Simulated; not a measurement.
# GeH2+ (doublet): PBE, BLYP, r2SCAN, B97M-V, PBE0, B3LYP, wB97M-V, B2PLYP over vertical spin and charge gaps, def2-QZVPP, part 2 of 3

Gaussian basis; def2-QZVPP, all electrons in the functionals, frozen cores in the correlation of double hybrids and RPA. The steps go on from the part before.

**14. B97M-V, charge 1, doublet**

in.yaml

```yaml
crystal:
  periodic: [false, false, false]
  atoms:
    - {symbol: Ge, position_ang: [0.000000, -0.020660, 0.000000]}
    - {symbol: H, position_ang: [0.000000, 0.744460, -1.349862]}
    - {symbol: H, position_ang: [0.000000, 0.744460, 1.349862]}
basis:
  gaussian: {orbitals: "def2-QZVPP.json"}
total_charge: 1
magnetization: {spin_polarized: true, initial_magnetization: 1}
hamiltonian: {xc: {name: B97M-V}}
```

Run with:

```
> dft run in.yaml --threads 1 --pin off --events-out ev --progress --plain --max-ram 2393MiB
```

Output (excerpt; [...] marks lines left out):

```text
Functional definition: B97M-V
  name "B97M-V"
  cite "Mardirossian & Head-Gordon, J. Chem. Phys. 142, 074111 (2015) doi:10.1063/1.4907719"
  cite "Becke, J. Chem. Phys. 107, 8554 (1997) doi:10.1063/1.475007"
  cite "Vydrov & Van Voorhis, J. Chem. Phys. 133, 244103 (2010) doi:10.1063/1.3521275"
  # Of w^i u^j: cxij and so on, Table III.
[...]
  gx(w, u) = cx00 + cx01*u + cx02*u^2 + (cx10 + cx11*u)*w
[...]
  gos(w, u) = cos00 + cos01*u + cos03*u^3 + cos10*w + cos32*w^3*u^2
[...]
      + integral(e_c_pw_mod_opposite_spin*gos(b97_w_opposite, b97_u_opposite)) + vv10(b, c)
633 factors; their error is unknown
[...]
mean field -56530.72265447 eV, -2077.4657396517 hartree, gradient 7.9e-5 eV, S^2 0.751702; 0 other end points of the search recorded, 0 dependent functions left out
reference -56530.72271168 eV, -2077.4657417540 hartree; 17, 16 occupied and 132, 133 virtual orbitals, 633 factors
Total energy: -56530.72271168 eV, -2077.4657417540 hartree
```

It took 11 s on 1 thread of Arm Neoverse V1, shared host.

From the report: ⟨S²⟩ of the determinant 0.752 (pure doublet: 0.75).

**15. B97M-V, charge 0, singlet**

in.yaml, as its differences from that of step 14:

```diff
@@ -8,4 +8,3 @@
   gaussian: {orbitals: "def2-QZVPP.json"}
-total_charge: 1
-magnetization: {spin_polarized: true, initial_magnetization: 1}
+magnetization: {spin_polarized: true, initial_magnetization: 0}
 hamiltonian: {xc: {name: B97M-V}}
```

Launched as before.

Output (excerpt; [...] marks lines left out):

```text
Functional definition: B97M-V
  name "B97M-V"
  cite "Mardirossian & Head-Gordon, J. Chem. Phys. 142, 074111 (2015) doi:10.1063/1.4907719"
  cite "Becke, J. Chem. Phys. 107, 8554 (1997) doi:10.1063/1.475007"
  cite "Vydrov & Van Voorhis, J. Chem. Phys. 133, 244103 (2010) doi:10.1063/1.3521275"
  # Of w^i u^j: cxij and so on, Table III.
[...]
  gx(w, u) = cx00 + cx01*u + cx02*u^2 + (cx10 + cx11*u)*w
[...]
  gos(w, u) = cos00 + cos01*u + cos03*u^3 + cos10*w + cos32*w^3*u^2
[...]
      + integral(e_c_pw_mod_opposite_spin*gos(b97_w_opposite, b97_u_opposite)) + vv10(b, c)
633 factors; their error is unknown
[...]
mean field -56539.25022261 eV, -2077.7791220006 hartree, gradient 1.7e-5 eV, S^2 0.141368; 7 other end points of the search recorded, 0 dependent functions left out
reference -56539.25027414 eV, -2077.7791238944 hartree; 17, 17 occupied and 132, 132 virtual orbitals, 633 factors
Total energy: -56539.25027414 eV, -2077.7791238944 hartree
```

It took 42 s on 1 thread of Arm Neoverse V1, shared host; peak memory 0.32 GiB.

From the report: ⟨S²⟩ of the determinant 0.141 (pure singlet: 0.00).

From charge 1, doublet: -196.7 kcal/mol.

**16. B97M-V, charge 0, triplet**

in.yaml, as its differences from that of step 15:

```diff
@@ -8,3 +8,3 @@
   gaussian: {orbitals: "def2-QZVPP.json"}
-magnetization: {spin_polarized: true, initial_magnetization: 0}
+magnetization: {spin_polarized: true, initial_magnetization: 2}
 hamiltonian: {xc: {name: B97M-V}}
```

Same command.

Output (excerpt; [...] marks lines left out):

```text
Functional definition: B97M-V
  name "B97M-V"
  cite "Mardirossian & Head-Gordon, J. Chem. Phys. 142, 074111 (2015) doi:10.1063/1.4907719"
  cite "Becke, J. Chem. Phys. 107, 8554 (1997) doi:10.1063/1.475007"
  cite "Vydrov & Van Voorhis, J. Chem. Phys. 133, 244103 (2010) doi:10.1063/1.3521275"
  # Of w^i u^j: cxij and so on, Table III.
[...]
  gx(w, u) = cx00 + cx01*u + cx02*u^2 + (cx10 + cx11*u)*w
[...]
  gos(w, u) = cos00 + cos01*u + cos03*u^3 + cos10*w + cos32*w^3*u^2
[...]
      + integral(e_c_pw_mod_opposite_spin*gos(b97_w_opposite, b97_u_opposite)) + vv10(b, c)
633 factors; their error is unknown
[...]
mean field -56538.63182912 eV, -2077.7563964592 hartree, gradient 1.9e-5 eV, S^2 2.002146; 0 other end points of the search recorded, 0 dependent functions left out
reference -56538.63188361 eV, -2077.7563984614 hartree; 18, 16 occupied and 131, 133 virtual orbitals, 633 factors
Total energy: -56538.63188361 eV, -2077.7563984614 hartree
```

Run time: 11 s. Hardware: 1 thread of Arm Neoverse V1, shared host.

From the report: ⟨S²⟩ of the determinant 2.002 (pure triplet: 2.00).

From charge 1, doublet: -182.4 kcal/mol.

**17. B97M-V, charge 1, quartet**

in.yaml, as its differences from that of step 16:

```diff
@@ -8,3 +8,4 @@
   gaussian: {orbitals: "def2-QZVPP.json"}
-magnetization: {spin_polarized: true, initial_magnetization: 2}
+total_charge: 1
+magnetization: {spin_polarized: true, initial_magnetization: 3}
 hamiltonian: {xc: {name: B97M-V}}
```

Same command.

Output (excerpt; [...] marks lines left out):

```text
Functional definition: B97M-V
  name "B97M-V"
  cite "Mardirossian & Head-Gordon, J. Chem. Phys. 142, 074111 (2015) doi:10.1063/1.4907719"
  cite "Becke, J. Chem. Phys. 107, 8554 (1997) doi:10.1063/1.475007"
  cite "Vydrov & Van Voorhis, J. Chem. Phys. 133, 244103 (2010) doi:10.1063/1.3521275"
  # Of w^i u^j: cxij and so on, Table III.
[...]
  gx(w, u) = cx00 + cx01*u + cx02*u^2 + (cx10 + cx11*u)*w
[...]
  gos(w, u) = cos00 + cos01*u + cos03*u^3 + cos10*w + cos32*w^3*u^2
[...]
      + integral(e_c_pw_mod_opposite_spin*gos(b97_w_opposite, b97_u_opposite)) + vv10(b, c)
633 factors; their error is unknown
[...]
mean field -56526.01216602 eV, -2077.2926323941 hartree, gradient 5.1e-5 eV, S^2 3.754108; 0 other end points of the search recorded, 0 dependent functions left out
reference -56526.01222733 eV, -2077.2926346473 hartree; 18, 15 occupied and 131, 134 virtual orbitals, 633 factors
Total energy: -56526.01222733 eV, -2077.2926346473 hartree
```

Run time: 11 s. Hardware: 1 thread of Arm Neoverse V1, shared host.

From the report: ⟨S²⟩ of the determinant 3.754 (pure quartet: 3.75).

From charge 1, doublet: +108.6 kcal/mol.

**18. PBE0, charge 1, doublet**

in.yaml, as its differences from that of step 17:

```diff
@@ -9,3 +9,4 @@
 total_charge: 1
-magnetization: {spin_polarized: true, initial_magnetization: 3}
-hamiltonian: {xc: {name: B97M-V}}
+magnetization: {spin_polarized: true, initial_magnetization: 1}
+hamiltonian: {xc: {name: PBE0}}
+output: {orbitals: {seedname: orbitals}}
```

The command is unchanged.

Output (excerpt; [...] marks lines left out):

```text
Functional definition: PBE0
  name "PBE0"
  cite "Adamo & Barone, J. Chem. Phys. 110, 6158 (1999) doi:10.1063/1.478522"
  cite "Perdew, Burke & Ernzerhof, Phys. Rev. Lett. 77, 3865 (1996) doi:10.1103/PhysRevLett.77.3865"
  parent pbe
[...]
680 factors; their error is unknown
[...]
mean field -56534.18702590 eV, -2077.5930529534 hartree, gradient 6.0e-5 eV, S^2 0.752773; 0 other end points of the search recorded, 0 dependent functions left out
reference -56534.18705597 eV, -2077.5930540586 hartree; 17, 16 occupied and 132, 133 virtual orbitals, 680 factors
Total energy: -56534.18705597 eV, -2077.5930540586 hartree
```

It took 3.2 s on 1 thread of Arm Neoverse V1, shared host; peak memory 0.25 GiB.

From the report: ⟨S²⟩ of the determinant 0.753 (pure doublet: 0.75).

**19. PBE0, charge 0, singlet**

in.yaml, as its differences from that of step 18:

```diff
@@ -8,4 +8,3 @@
   gaussian: {orbitals: "def2-QZVPP.json"}
-total_charge: 1
-magnetization: {spin_polarized: true, initial_magnetization: 1}
+magnetization: {spin_polarized: true, initial_magnetization: 0}
 hamiltonian: {xc: {name: PBE0}}
```

Launched as before.

Output (excerpt; [...] marks lines left out):

```text
Functional definition: PBE0
  name "PBE0"
  cite "Adamo & Barone, J. Chem. Phys. 110, 6158 (1999) doi:10.1063/1.478522"
  cite "Perdew, Burke & Ernzerhof, Phys. Rev. Lett. 77, 3865 (1996) doi:10.1103/PhysRevLett.77.3865"
  parent pbe
[...]
680 factors; their error is unknown
[...]
mean field -56542.62136892 eV, -2077.9030093425 hartree, gradient 2.6e-5 eV, S^2 0.314204; 4 other end points of the search recorded, 0 dependent functions left out
reference -56542.62139636 eV, -2077.9030103507 hartree; 17, 17 occupied and 132, 132 virtual orbitals, 680 factors
Total energy: -56542.62139636 eV, -2077.9030103507 hartree
```

It took 11 s on 1 thread of Arm Neoverse V1, shared host; peak memory 0.26 GiB.

From the report: ⟨S²⟩ of the determinant 0.314 (pure singlet: 0.00).

From charge 1, doublet: -194.5 kcal/mol.

**20. PBE0, charge 0, triplet**

in.yaml, as its differences from that of step 19:

```diff
@@ -8,3 +8,3 @@
   gaussian: {orbitals: "def2-QZVPP.json"}
-magnetization: {spin_polarized: true, initial_magnetization: 0}
+magnetization: {spin_polarized: true, initial_magnetization: 2}
 hamiltonian: {xc: {name: PBE0}}
```

Same command.

Output (excerpt; [...] marks lines left out):

```text
Functional definition: PBE0
  name "PBE0"
  cite "Adamo & Barone, J. Chem. Phys. 110, 6158 (1999) doi:10.1063/1.478522"
  cite "Perdew, Burke & Ernzerhof, Phys. Rev. Lett. 77, 3865 (1996) doi:10.1103/PhysRevLett.77.3865"
  parent pbe
[...]
680 factors; their error is unknown
[...]
mean field -56542.20228420 eV, -2077.8876082630 hartree, gradient 1.3e-5 eV, S^2 2.002613; 0 other end points of the search recorded, 0 dependent functions left out
reference -56542.20231279 eV, -2077.8876093139 hartree; 18, 16 occupied and 131, 133 virtual orbitals, 680 factors
Total energy: -56542.20231279 eV, -2077.8876093139 hartree
```

Run time: 3.2 s. Hardware: 1 thread of Arm Neoverse V1, shared host; peak memory 0.25 GiB.

From the report: ⟨S²⟩ of the determinant 2.003 (pure triplet: 2.00).

From charge 1, doublet: -184.8 kcal/mol.

**21. PBE0, charge 1, quartet**

in.yaml, as its differences from that of step 20:

```diff
@@ -8,3 +8,4 @@
   gaussian: {orbitals: "def2-QZVPP.json"}
-magnetization: {spin_polarized: true, initial_magnetization: 2}
+total_charge: 1
+magnetization: {spin_polarized: true, initial_magnetization: 3}
 hamiltonian: {xc: {name: PBE0}}
```

The command is unchanged.

Output (excerpt; [...] marks lines left out):

```text
Functional definition: PBE0
  name "PBE0"
  cite "Adamo & Barone, J. Chem. Phys. 110, 6158 (1999) doi:10.1063/1.478522"
  cite "Perdew, Burke & Ernzerhof, Phys. Rev. Lett. 77, 3865 (1996) doi:10.1103/PhysRevLett.77.3865"
  parent pbe
[...]
680 factors; their error is unknown
[...]
mean field -56529.85638671 eV, -2077.4339048986 hartree, gradient 1.7e-5 eV, S^2 3.758867; 0 other end points of the search recorded, 0 dependent functions left out
reference -56529.85641922 eV, -2077.4339060936 hartree; 18, 15 occupied and 131, 134 virtual orbitals, 680 factors
Total energy: -56529.85641922 eV, -2077.4339060936 hartree
```

Run time: 3.5 s. Hardware: 1 thread of Arm Neoverse V1, shared host.

From the report: ⟨S²⟩ of the determinant 3.759 (pure quartet: 3.75).

From charge 1, doublet: +99.9 kcal/mol.

**22. B3LYP, charge 1, doublet**

in.yaml, as its differences from that of step 21:

```diff
@@ -9,4 +9,3 @@
 total_charge: 1
-magnetization: {spin_polarized: true, initial_magnetization: 3}
-hamiltonian: {xc: {name: PBE0}}
-output: {orbitals: {seedname: orbitals}}
+magnetization: {spin_polarized: true, initial_magnetization: 1}
+hamiltonian: {xc: {name: B3LYP}}
```

Launched as before.

Output (excerpt; [...] marks lines left out):

```text
Functional definition: B3LYP
  name "B3LYP"
  cite "Stephens, Devlin, Chabalowski & Frisch, J. Phys. Chem. 98, 11623 (1994) doi:10.1021/j100096a001"
  cite "Becke, Phys. Rev. A 38, 3098 (1988) doi:10.1103/PhysRevA.38.3098"
  cite "Lee, Yang & Parr, Phys. Rev. B 37, 785 (1988) doi:10.1103/PhysRevB.37.785"
  cite "Vosko, Wilk & Nusair, Can. J. Phys. 58, 1200 (1980) doi:10.1139/p80-159"
[...]
680 factors; their error is unknown
[...]
mean field -56542.80893940 eV, -2077.9099024304 hartree, gradient 1.3e-5 eV, S^2 0.752574; 0 other end points of the search recorded, 0 dependent functions left out
reference -56542.80914005 eV, -2077.9099098043 hartree; 17, 16 occupied and 132, 133 virtual orbitals, 680 factors
Total energy: -56542.80914005 eV, -2077.9099098043 hartree
```

It took 3.2 s on 1 thread of Arm Neoverse V1, shared host.

From the report: ⟨S²⟩ of the determinant 0.753 (pure doublet: 0.75).

**23. B3LYP, charge 0, singlet**

in.yaml, as its differences from that of step 22:

```diff
@@ -8,4 +8,3 @@
   gaussian: {orbitals: "def2-QZVPP.json"}
-total_charge: 1
-magnetization: {spin_polarized: true, initial_magnetization: 1}
+magnetization: {spin_polarized: true, initial_magnetization: 0}
 hamiltonian: {xc: {name: B3LYP}}
```

Same command.

Output (excerpt; [...] marks lines left out):

```text
Functional definition: B3LYP
  name "B3LYP"
  cite "Stephens, Devlin, Chabalowski & Frisch, J. Phys. Chem. 98, 11623 (1994) doi:10.1021/j100096a001"
  cite "Becke, Phys. Rev. A 38, 3098 (1988) doi:10.1103/PhysRevA.38.3098"
  cite "Lee, Yang & Parr, Phys. Rev. B 37, 785 (1988) doi:10.1103/PhysRevB.37.785"
  cite "Vosko, Wilk & Nusair, Can. J. Phys. 58, 1200 (1980) doi:10.1139/p80-159"
[...]
680 factors; their error is unknown
[...]
mean field -56551.37379454 eV, -2078.2246550516 hartree, gradient 1.4e-5 eV, S^2 0.119686; 5 other end points of the search recorded, 0 dependent functions left out
reference -56551.37399691 eV, -2078.2246624883 hartree; 17, 17 occupied and 132, 132 virtual orbitals, 680 factors
Total energy: -56551.37399691 eV, -2078.2246624883 hartree
```

Run time: 14 s. Hardware: 1 thread of Arm Neoverse V1, shared host; peak memory 0.35 GiB.

From the report: ⟨S²⟩ of the determinant 0.120 (pure singlet: 0.00).

From charge 1, doublet: -197.5 kcal/mol.

**24. B3LYP, charge 0, triplet**

in.yaml, as its differences from that of step 23:

```diff
@@ -8,3 +8,3 @@
   gaussian: {orbitals: "def2-QZVPP.json"}
-magnetization: {spin_polarized: true, initial_magnetization: 0}
+magnetization: {spin_polarized: true, initial_magnetization: 2}
 hamiltonian: {xc: {name: B3LYP}}
```

Same command.

Output (excerpt; [...] marks lines left out):

```text
Functional definition: B3LYP
  name "B3LYP"
  cite "Stephens, Devlin, Chabalowski & Frisch, J. Phys. Chem. 98, 11623 (1994) doi:10.1021/j100096a001"
  cite "Becke, Phys. Rev. A 38, 3098 (1988) doi:10.1103/PhysRevA.38.3098"
  cite "Lee, Yang & Parr, Phys. Rev. B 37, 785 (1988) doi:10.1103/PhysRevB.37.785"
  cite "Vosko, Wilk & Nusair, Can. J. Phys. 58, 1200 (1980) doi:10.1139/p80-159"
[...]
680 factors; their error is unknown
[...]
mean field -56550.75862896 eV, -2078.2020481332 hartree, gradient 8.3e-6 eV, S^2 2.001766; 0 other end points of the search recorded, 0 dependent functions left out
reference -56550.75882917 eV, -2078.2020554909 hartree; 18, 16 occupied and 131, 133 virtual orbitals, 680 factors
Total energy: -56550.75882917 eV, -2078.2020554909 hartree
```

Wall time 3.2 s (1 thread of Arm Neoverse V1, shared host); peak memory 0.25 GiB.

From the report: ⟨S²⟩ of the determinant 2.002 (pure triplet: 2.00).

From charge 1, doublet: -183.3 kcal/mol.

**25. B3LYP, charge 1, quartet**

in.yaml, as its differences from that of step 24:

```diff
@@ -8,3 +8,4 @@
   gaussian: {orbitals: "def2-QZVPP.json"}
-magnetization: {spin_polarized: true, initial_magnetization: 2}
+total_charge: 1
+magnetization: {spin_polarized: true, initial_magnetization: 3}
 hamiltonian: {xc: {name: B3LYP}}
```

The command is unchanged.

Output (excerpt; [...] marks lines left out):

```text
Functional definition: B3LYP
  name "B3LYP"
  cite "Stephens, Devlin, Chabalowski & Frisch, J. Phys. Chem. 98, 11623 (1994) doi:10.1021/j100096a001"
  cite "Becke, Phys. Rev. A 38, 3098 (1988) doi:10.1103/PhysRevA.38.3098"
  cite "Lee, Yang & Parr, Phys. Rev. B 37, 785 (1988) doi:10.1103/PhysRevB.37.785"
  cite "Vosko, Wilk & Nusair, Can. J. Phys. 58, 1200 (1980) doi:10.1139/p80-159"
[...]
680 factors; their error is unknown
[...]
mean field -56538.31990054 eV, -2077.7449332953 hartree, gradient 7.5e-6 eV, S^2 3.757070; 0 other end points of the search recorded, 0 dependent functions left out
reference -56538.32009505 eV, -2077.7449404433 hartree; 18, 15 occupied and 131, 134 virtual orbitals, 680 factors
Total energy: -56538.32009505 eV, -2077.7449404433 hartree
```

Wall time 4.4 s (1 thread of Arm Neoverse V1, shared host).

From the report: ⟨S²⟩ of the determinant 3.757 (pure quartet: 3.75).

From charge 1, doublet: +103.5 kcal/mol.

(Continued in part 3 of 3.)
